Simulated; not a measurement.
# N₂ on a two-dimensional sheet of SnO: a line through an energy map, part 3 of 3

Aim: follow the energy of N₂ on a two-dimensional sheet of SnO (4 atoms of substrate and one adsorbate in a 1 × 1 cell) along one coordinate, position of N5 along the first surface vector, from above Sn4, with the other held at position of N5 along the second surface vector, from above Sn4 = 0.500.

DFT PBE+D3(BJ), scalar-relativistic, plane waves, PAW. Earlier steps stand in the parts before.

## 7. The run at (4/8, 4/8) of the map's two axes

File input.yaml:

```yaml
crystal:
  lattice:
    - [3.8201526697, 0.0002954396, 0.0]
    - [-0.0003145245, 3.8201526682, 0.0]
    - [0.0, 0.0, 21.1630377761]
  atoms:
    - { symbol: Sn, position: [0.9999453086, 0.9999453086, 0.1890087823] }
    - { symbol: O, position: [0.9999461247, 0.4999461247, 0.2448381439] }
    - { symbol: O, position: [0.4999461247, 0.9999461247, 0.2448381439] }
    - { symbol: Sn, position: [0.4999453086, 0.4999453086, 0.3006675055] }
    - { symbol: "N", position: [0.9999453086, 0.9999453086, 0.4755006291] }
    - { symbol: "N", position: [0.9999453086, 0.9999453086, 0.5274780442] }
basis:
  ecutwfc: 420
kpoints:
  mp_grid: { grid: [7, 7, 1] }
hamiltonian:
  xc: pbe
  pseudopotentials: { kind: paw, paw: { folder: soft_1 } }
  dispersion: d3bj
scf:
  occupations: { method: gaussian, width: 0.05 }
output:
  forces: true
  eigenvalues: true
  write_density: true
  write_potential: true
  elf: true
  volumetric_format: npy
efield:
  axis: 3
  dipole_correction: true
  ramp_width: 0.04
```

The run is started by

```console
$ dft run input.yaml --threads 1 --pin off --max-ram 3072MiB --backend cpu --events-out ev --progress --plain --runs-dir out
```

Output:

```text
Warning: the atoms were moved onto the symmetric positions of the space group found under crystal.symmetry.tolerance 1.0e-5 (fractional; no operation is sought that the atoms, as they stand in a round, miss by more than twice it, and no atom is moved by as much as it), and the run uses the moved positions. Before a round's move an operation carried an atom to 5.88e-6 Å from where it should land, the largest such distance. Atom 1 (counting from 0) moved farthest, by 2.94e-6 Å; the longest move in fractions of the cell, of whichever atom, is 0.07 of the tolerance, in 1 round. To run the atoms as typed, lower crystal.symmetry.tolerance until the operations that they miss are no longer found, or set crystal.symmetry.detect: false (a key that needs symmetry detection or time reversal refuses this as the deck is read). The positions used, in the order of the run's atom list: position: [0.9999455806333333, 0.9999455806333333, 0.1890087823]; position: [0.9999455806333333, 0.49994558063333333, 0.2448381439]; position: [0.49994558063333333, 0.9999455806333333, 0.2448381439]; position: [0.49994558063333333, 0.49994558063333333, 0.3006675055]; position: [0.9999455806333333, 0.9999455806333333, 0.4755006291]; position: [0.9999455806333333, 0.9999455806333333, 0.5274780442]; The lattice was moved too: crystal.lattice misses the space group found at crystal.symmetry.tolerance 1.0e-5 in a digit that the deck types, which is why this is a warning: making the lattice exact moves one of its numbers by a whole unit of that number's last typed decimal, or more. The operation that it misses by the most changes a squared length by the fraction 9.99e-6. The run uses the lattice that is a stretch of the typed one, with no rotation, onto the one that keeps every operation to a double's rounding (on a very oblique basis the stretch itself rounds by more); the deck's lattice vector that moved farthest moved by 9.54e-6 Å. To run the lattice as typed, set crystal.symmetry.detect: false, as for the atoms. crystal.lattice made exact, in Å and degrees: [[3.820152668961918, 0.0003049820500009515, 0.0], [-0.0003049820500009515, 3.820152668961918, 0.0], [0.0, 0.0, 21.1630377761]]. Pasted over the deck's crystal.lattice, beside positions in fractional coordinates, it runs the same cell (given as lengths and angles, that cell in the form's own orientation, a rigid turn of the misfit's size from the one run here, for which a checkpoint.post_process_only pass over this run's state can be refused: where this run relaxes nothing, give such a pass this deck's own crystal.lattice, as typed; behind a relaxation, as crystal.lattice, the state's own cell, identity.cell in its checkpoint.json), and a matrix so pasted ends this notice, except on a very skew basis of the lattice, where the rounding of the pasted numbers themselves can read as a misfit: the cell is then moved again, and that move is told again. The lattice as run is in this notice's lattice.as_run_ang field (Run.prep()["deck_notices"] in Python, the deck_notice line of an events file, deck_notices of dft run --dry-run=json, or deck_notices in record.json in the deck's checkpoint.write directory).
Warning: RAYON_NUM_THREADS=1 ignored (pool sized by the plan → 1); use --threads N
Engine: dft, aarch64-unknown-linux-gnu
Pseudopotentials: kind: paw
Pseudopotential: Sn, paw, valence charge 14, recommended cutoff 420 eV (normal), <dir>
Pseudopotential: O, paw, valence charge 6, recommended cutoff 420 eV (normal), <dir>
Pseudopotential: N, paw, valence charge 5, recommended cutoff 420 eV (normal), <dir>
Functional definition: PBE
  parameter kappa = 0.804
  parameter beta = 0.06672455060314922
  exchange = pbe_x(kappa = kappa, mu = beta*pi^2/3)
  correlation = pbe_c(beta = beta)
Crystal: 6 atoms, lattice volume = 308.844 Å³
Basis set: ecut = 420 eV, 6015 PW (Γ), exchange–correlation on 54×54×288 points (8 copies of the dense FFT grid, shifted against one another)
Bands: 31, of which v1, the nominal top of the filled ones, is band 25 counted from 1 (24 counted from 0)
Symmetry: 8 space group operations
Space group: P4mm (ITA 99), of the structure as read, at distance tolerance 6.8e-5 Å
k-points: 10 of 49
Non-local potential: Sn, projectors of the file, l = 0: 2, l = 1: 2, l = 2: 2, l = 3: 1
Non-local potential: O, projectors of the file, l = 0: 2, l = 1: 2, l = 2: 1
Non-local potential: N, projectors of the file, l = 0: 2, l = 1: 2, l = 2: 1
PAW form: soft (Blöchl's): semilocal exchange-correlation on the pseudo side does not see the compensation charge
PAW one-centre angular grid: Sn, 590 points (default); XC on 64 Gauss nodes
PAW one-centre angular grid: O, 110 points (default); XC on 64 Gauss nodes
PAW one-centre angular grid: N, 110 points (default); XC on 64 Gauss nodes
Initial wavefunctions: pseudopotential atomic-orbital guess
Functional: x = pbe(κ = 0.804, μ = 0.2195149727645171), c = pbe(β = 0.06672455060314922)
SCF iter   1: F=—  HF=-13956.996582 eV  |F-HF|=—  |Δ(HF+E_count)|=         —  Δρ=7.60e-2  dr2=1.87e1  ethr=3.10e-3  p=-0.000 e·Å  D=-5.07e-7 V/Å  ΔV_dip=0.00 eV  dr2_dipole=5.60e-8  V_vac-E_F(+/−)=5.78/5.78 eV  ⟨swp⟩=7.2  Hψ=1481  notcnv=0
efield: sawtooth ramp at fractional position 0.8382 (placed from the atoms, in the widest stretch of the axis that holds none; the zero of the levels goes with the place), width 0.0400; the density the first Hamiltonian is built on has a dipole p = -0.000 e·Å; the dipole correction subtracts the counter field D = -5.07e-7 V/Å, which shifts the + side's vacuum level by +0.00 eV against the − side's; the planar-averaged density in the ramp window peaks in size at 2.4e-6 e/Å³
preconditioner: auto → Resta (q_TF=auto, 2.014 Å⁻¹)  ε∞=1.8  [insulator: Δε(μ)=3.479 eV  Ē_g=16.590 eV  σ=0.050 eV  W_gap=1.00  n_scr=40 (ndim 8)  ℏωp=14.6 eV  f_vac=0.556  D(μ)=0.00/eV (n_scr^D=0)  ε∞_Penn≈1.8  vacuum switching on, ρ_ref=2.0e-2 e/Å³]
SCF iter   2: F=—  HF=-13953.600692 eV  |F-HF|=—  |Δ(HF+E_count)|=    3.40e0  Δρ=5.54e-2  dr2=7.47e0  ethr=3.10e-3  p=-0.004 e·Å  D=-2.09e-3 V/Å  ΔV_dip=0.04 eV  dr2_dipole=3.52e-4  V_vac-E_F(+/−)=3.54/3.50 eV  ⟨swp⟩=4.3  Hψ=803  notcnv=0  defer=18
SCF iter   3: F=—  HF=-13952.236725 eV  |F-HF|=—  |Δ(HF+E_count)|=    1.36e0  Δρ=1.53e-2  dr2=5.28e-1  ethr=3.10e-3  p=-0.008 e·Å  D=-4.85e-3 V/Å  ΔV_dip=0.10 eV  dr2_dipole=1.20e-4  V_vac-E_F(+/−)=4.38/4.27 eV  ⟨swp⟩=3.0  Hψ=597  notcnv=0  defer=18
SCF iter   4: F=—  HF=-13952.132772 eV  |F-HF|=—  |Δ(HF+E_count)|=   1.04e-1  Δρ=4.59e-3  dr2=4.08e-2  ethr=1.06e-3  p=0.004 e·Å  D=2.49e-3 V/Å  ΔV_dip=-0.05 eV  dr2_dipole=3.85e-4  V_vac-E_F(+/−)=3.98/4.03 eV  ⟨swp⟩=2.0  Hψ=682  notcnv=0  defer=18
SCF iter   5: F=—  HF=-13952.131123 eV  |F-HF|=—  |Δ(HF+E_count)|=   1.65e-3  Δρ=1.64e-3  dr2=9.64e-3  ethr=8.16e-5  p=-0.012 e·Å  D=-7.29e-3 V/Å  ΔV_dip=0.15 eV  dr2_dipole=7.46e-4  V_vac-E_F(+/−)=4.13/3.98 eV  ⟨swp⟩=2.1  Hψ=585  notcnv=0  defer=18
SCF iter   6: F=—  HF=-13952.129881 eV  |F-HF|=—  |Δ(HF+E_count)|=   1.24e-3  Δρ=5.76e-4  dr2=1.06e-3  ethr=1.93e-5  p=-0.002 e·Å  D=-9.40e-4 V/Å  ΔV_dip=0.02 eV  dr2_dipole=2.00e-5  V_vac-E_F(+/−)=4.06/4.04 eV  ⟨swp⟩=2.0  Hψ=663  notcnv=0  defer=18
SCF iter   7: F=—  HF=-13952.129990 eV  |F-HF|=—  |Δ(HF+E_count)|=   1.08e-4  Δρ=1.46e-4  dr2=1.24e-4  ethr=2.11e-6  p=-0.001 e·Å  D=-7.69e-4 V/Å  ΔV_dip=0.02 eV  dr2_dipole=2.40e-5  V_vac-E_F(+/−)=4.07/4.05 eV  ⟨swp⟩=2.1  Hψ=532  notcnv=0  defer=18
SCF iter   8: F=—  HF=-13952.130009 eV  |F-HF|=—  |Δ(HF+E_count)|=   1.99e-5  Δρ=6.92e-5  dr2=1.27e-5  ethr=2.48e-7  p=-0.003 e·Å  D=-1.94e-3 V/Å  ΔV_dip=0.04 eV  dr2_dipole=3.80e-8  V_vac-E_F(+/−)=4.08/4.04 eV  ⟨swp⟩=2.0  Hψ=368  notcnv=0  defer=18
SCF iter   9: F=—  HF=-13952.130029 eV  |F-HF|=—  |Δ(HF+E_count)|=   1.99e-5  Δρ=2.93e-5  dr2=2.99e-6  ethr=2.55e-8  p=-0.003 e·Å  D=-1.87e-3 V/Å  ΔV_dip=0.04 eV  dr2_dipole=1.33e-14  V_vac-E_F(+/−)=4.08/4.04 eV  ⟨swp⟩=2.0  Hψ=520  notcnv=0  defer=18
SCF iter  10: F=—  HF=-13952.130029 eV  |F-HF|=—  |Δ(HF+E_count)|=   1.98e-7  Δρ=5.92e-6  dr2=1.14e-7  ethr=5.99e-9  p=-0.003 e·Å  D=-1.87e-3 V/Å  ΔV_dip=0.04 eV  dr2_dipole=2.42e-12  V_vac-E_F(+/−)=4.08/4.04 eV  ⟨swp⟩=2.0  Hψ=383  notcnv=0  defer=18
SCF iter  11: F=-13952.130029 eV  HF=-13952.130029 eV  |F-HF|=1.28e-9  |Δ(HF+E_count)|=   1.50e-8  Δρ=8.16e-7  dr2=1.52e-9  ethr=2.00e-10  p=-0.003 e·Å  D=-1.87e-3 V/Å  ΔV_dip=0.04 eV  dr2_dipole=2.58e-12  V_vac-E_F(+/−)=4.08/4.04 eV  ⟨swp⟩=18.6  Hψ=2617  notcnv=0
SCF 1 converged in 11 iterations: F = -13952.130029 eV  dr2 = 1.52e-9
WARN: The output density's exchange-correlation potential varies sharply where the density is thin. Do not read a vacuum level from v_tot or v_xc, or from such a field of the output density. On a cell that repeats whose density bears no net charge and no dipole along the vacuum's axis use v_es (v_loc + v_h of the components); under efield.dipole_correction with no amplitude use v_es + v_field, which holds any external_charges[].barrier, or the levels of the report's work_function block, which leave it out; under a non-zero efield.amplitude the vacuum is tilted and has no level; on a cell that repeats and bears such a dipole with no correction it is tilted too, and efield.dipole_correction with no amplitude gives each side of its ramp a level where efield: is served; in a cell that repeats whose density bears a net charge (total_charge, or a fill off its count) it is curved and has none; of a slab under crystal.periodic whose density bears no net charge use v_es, which has a level on each side, short of where the two are joined; of another it falls or rises all the way out and has none; of a slab beside external_charges read slab_vacuum_level instead, which it has where they leave it neutral. The grid or the basis barely resolves most such structure, and the values can differ between equally converged runs; as a rule a tighter scf.convergence.dr2_threshold does not remove it. Where the density itself ripples (under the LDA too) a higher basis.ecutwfc lessens it. The files hold the spikes' plane waves up to the density's cutoff. Files: v_tot_of_output_density and the like, and their columns of v_z.tsv (output.write_potential); v_xc_of_output_density and the like, and their columns of v_comp_z.tsv (output.write_potential_components). Measured: with its Gaussian average of σ = 0.25 Å subtracted twice, the exchange-correlation potential is over 0.1 eV at 104 of the grid points where the equally averaged density (valence and model cores) is under 1e-3 e/Å³, and 1.17 eV at the most among them, at an averaged density of 8.9e-4 e/Å³. The input density's (outcome.potential() and, of a run that writes arrays, v_tot and v_xc) is over 0.1 eV, so measured, at 100 points of its own thin density, 1.17 eV at the most. See output.write_potential in the manual, Limitations
SCF converged after 11 iterations
Free energy (F): -13952.130029 eV
Harris-Foulkes:  -13952.130029 eV  (|F-HF|=1.28e-9)
Internal energy: -13952.130029 eV  (E = F + TS)
E sigma→0 (E₀):  -13952.130029 eV
Fermi energy:    -0.111215 eV
Dipole field:    D = -0.001875 V/Å  (p = -0.003199 e·Å, saw-weighted, corrected)
Work function:   Φ+ = 4.0766 eV   Φ− = 4.0369 eV
Levels:          The Fermi level and band energies are counted from a zero that moves with the ramp; work functions are not
--- Per-component energies (eV) ---
  E_band       = -698.636844
  E_kinetic    = 916.544201
  E_local      = -26800.246555  (includes V_loc(G=0)·N_el)
  E_nonlocal   = 469.563419
  E_hartree    = 12986.421568
  E_xc         = -507.369865
  E_vxc        = -484.500286  (∫ρ·V_xc dr)
  E_paw        = -9319.444728  (= ΣΔE_a)
  E_vpaw       = -772.720679  (= ΣTr[D̂ρ^β])
  E_aug_tail   = 0.003750  (compensation charges beyond the density's cutoff)
  E_efield     = 0.000003  (sawtooth field / dipole correction)
  E_vefield    = -0.123123  (∫n·V_field dr)
  E_ewald      = 8303.047165
  E_disp       = -0.648988  (pairwise vdW)
  E_smearing   = -0.000000  (= −TS)
  E_closure    = 0.000000  (closes the sum)
  Σ components = -13952.130029   (vs F -13952.130029, Δ=0.00e0)
--- Forces (eV/Å), atoms counted from 1 ---
  atom   1  Sn    -0.00000000     0.00000000     0.00463970
  atom   2  O     -0.00000000     0.00000000     0.00658412
  atom   3  O     -0.00000000     0.00000000     0.00658412
  atom   4  Sn    -0.00000000     0.00000000     0.02839253
  atom   5  N      0.00000000    -0.00000000    -0.36980351
  atom   6  N      0.00000000    -0.00000000     0.32361638
  max |Σ_I F_I| component: 1.33e-5 eV/Å
--- Band table (eV; the first three rows and the last of 10) ---
  k-point 0: bands = ["-24.5891", "-22.0517", "-21.6924", "-21.6487", "-21.6487", "-21.6393", "-21.6069", "-21.6022", "-21.5732", "-21.5670", "-21.5670", "-20.1170", "-17.6179", "-9.9427", "-8.3648", "-7.8300", "-7.8300", "-6.7853", "-6.1160", "-6.1160", "-5.1678", "-3.5355", "-3.1297", "-3.1297", "-1.5061", "1.6910", "1.8184", "1.9555", "1.9555", "3.4823", "3.8159"]
  k-point 1: bands = ["-24.5856", "-22.0423", "-21.6924", "-21.6514", "-21.6481", "-21.6435", "-21.6330", "-21.6041", "-21.5958", "-21.5675", "-21.5587", "-19.9550", "-17.7134", "-9.9274", "-8.3154", "-7.9098", "-7.8238", "-6.7478", "-6.1095", "-5.9892", "-5.4373", "-3.7554", "-3.3066", "-3.0825", "-1.4858", "1.7647", "1.9678", "2.1214", "2.2825", "3.3685", "3.6954"]
  k-point 2: bands = ["-24.5776", "-22.0162", "-21.7842", "-21.6573", "-21.6526", "-21.6477", "-21.6448", "-21.5965", "-21.5789", "-21.5704", "-21.5549", "-19.5441", "-18.0004", "-9.8926", "-8.1484", "-8.0692", "-7.8091", "-6.6775", "-6.2102", "-5.9447", "-5.6250", "-4.1608", "-3.7810", "-2.8710", "-1.4979", "1.4654", "1.9955", "2.3401", "2.6444", "3.2034", "3.7354"]
  k-point 9: bands = ["-24.5539", "-21.9865", "-21.9722", "-21.6590", "-21.6582", "-21.6265", "-21.6254", "-21.5632", "-21.5603", "-21.5472", "-21.5455", "-18.5676", "-18.4378", "-9.7954", "-8.8721", "-8.7397", "-8.1305", "-8.1250", "-6.5013", "-5.4764", "-5.2487", "-2.7434", "-2.5115", "-2.2495", "-2.0332", "1.3449", "1.3841", "1.6736", "1.9082", "3.6788", "3.8146"]
```

It took 14 s on 1 thread of Arm Neoverse V1, shared host; peak memory 0.43 GiB.

This gives gap on the mesh 2.72 eV; ionisation potential 5.44 eV (top face), 5.40 eV (bottom face); electron affinity 2.71 eV (top face), 2.67 eV (bottom face).

Plane-averaged electrostatic potential energy of an electron across the slab, counted from the valence-band top:

z (Å), V (eV) and a bar:
```
     0.00       5.40 ##############################
     0.29       5.40 ##############################
     0.59       5.39 ##############################
     1.18       5.37 ##############################
     1.47       5.33 ##############################
     1.76       5.26 ##############################
     2.06       5.10 #############################
     2.35       4.76 ############################
     2.65       4.07 ###########################
     3.23      -0.50 ###############
     3.53      -2.92 #########
     3.82      -2.85 #########
     4.12      -2.74 #########
     4.41      -3.46 ########
     5.00      -6.31 
     5.29      -6.49 
     5.58      -5.77 ##
     5.88      -3.78 #######
     6.17      -2.91 #########
     6.47      -2.73 #########
     7.05      -1.37 #############
     7.35       2.04 #####################
     7.64       3.82 ##########################
     7.94       4.65 ############################
     8.23       5.06 #############################
     8.82       5.22 #############################
     9.11       4.96 #############################
     9.41       3.96 ##########################
     9.70       1.35 ####################
     9.99      -0.71 ###############
    10.58       0.81 ##################
    10.88      -0.04 ################
    11.17      -0.86 ##############
    11.46       0.77 ##################
    11.76       3.49 #########################
    12.05       4.87 #############################
    12.64       5.38 ##############################
    12.93       5.42 ##############################
    13.23       5.43 ##############################
    13.52       5.44 ##############################
    13.81       5.44 ##############################
    14.40       5.44 ##############################
    14.70       5.44 ##############################
    14.99       5.44 ##############################
    15.28       5.44 ##############################
    15.58       5.44 ##############################
    15.87       5.44 ##############################
    16.46       5.44 ##############################
    16.75       5.44 ##############################
    17.05       5.44 ##############################
```

Density in a lattice plane of the grid's cell (edges 3.82 and 21.16 Å, at 1.000 of the third edge), which holds Sn and O and N.

Ten even steps from '0' (0.00 e/Å³) to '9' (10.61 e/Å³):
```
000000
000000
000000
000000
000000
000000
000000
000000
200000
410001
200000
000000
000000
000000
001710
920002
100000
000000
000000
000000
```
Columns run along the first of these edges and rows up along the second, over one cell in 6 and 20 even steps from the bottom left corner. Atoms in the plane (fractional): Sn at (1.00, 0.19), O at (0.50, 0.24), N at (1.00, 0.48), N at (1.00, 0.53).

ELF in the same plane.

Ten even steps from ' ' (0.00) to '@' (0.95):
```
            
            
            
            
            
            
            
%%**..  ..**
@@@@==  ==@@
%%##--  --##
@@@@==  ==@@
::          
            
    ..--..  
....%%--%%..
  ..::**::..
--++++  ++++
@@@@==  ==@@
##==      ==
            
```
Columns run along the first of these edges and rows up along the second, over one cell in 6 and 20 even steps from the bottom left corner. Atoms in the plane (fractional): Sn at (1.00, 0.19), O at (0.50, 0.24), N at (1.00, 0.48), N at (1.00, 0.53).

Both are smooth fields of the valence electrons: close to the nuclei they are not physical.

Outside the cores ELF peaks at 0.97 beside N, off the lines to its neighbours, 0.8 Å from N; 0.95 outside the outer layer, 2.0 Å from Sn; 0.85 on the N–N line, 0.5 Å from N.

## 8. What came out

This closing draws on all 3 parts.

```
position of N5 along the first surface vector, from above Sn4  step  energy (meV)  slope (meV per unit fraction)  band gap on the k-mesh (eV)  dipole moment (e·Å)
                                                        0.000     3          13.5                              0                        2.551                0.002
                                                        0.125     4          11.4                            −31                        2.576                0.001
                                                        0.250     5           6.6                            −42                        2.637               −0.001
                                                        0.375     6           1.9                            −29                        2.699               −0.003
                                                        0.500     7           0.0                              0                        2.724               −0.003
                                                        0.625     –           1.9                             29                        2.699               −0.003
                                                        0.750     –           6.6                             42                        2.637               −0.001
                                                        0.875     –          11.4                             31                        2.576                0.001
```

Energies count from the lowest point of the line. Rows without a step come from runs not printed here or follow by symmetry. Slopes come from the forces (and the stress, where the cell changes), not from differences of energies.

Of the points computed the energy is lowest at 0.500. Energies and slopes round the minimum, fitted together, put the minimum at 0.5000, with a curvature of about 250 meV per (unit fraction)². The highest point computed, at 0.000, lies 13.5 meV above the lowest. This is one cut through a surface in two coordinates; it holds the lowest point sampled, which need not be a minimum. The host is rigid and the atom is kept to this plane, so wells and barriers of the map are not those of diffusion.

The gaps are Kohn-Sham values of a semilocal functional, not quasiparticle or optical gaps. Such gaps usually fall short of the measured ones. Spin-orbit coupling is left out, though the cell holds Sn; it can move the gap.
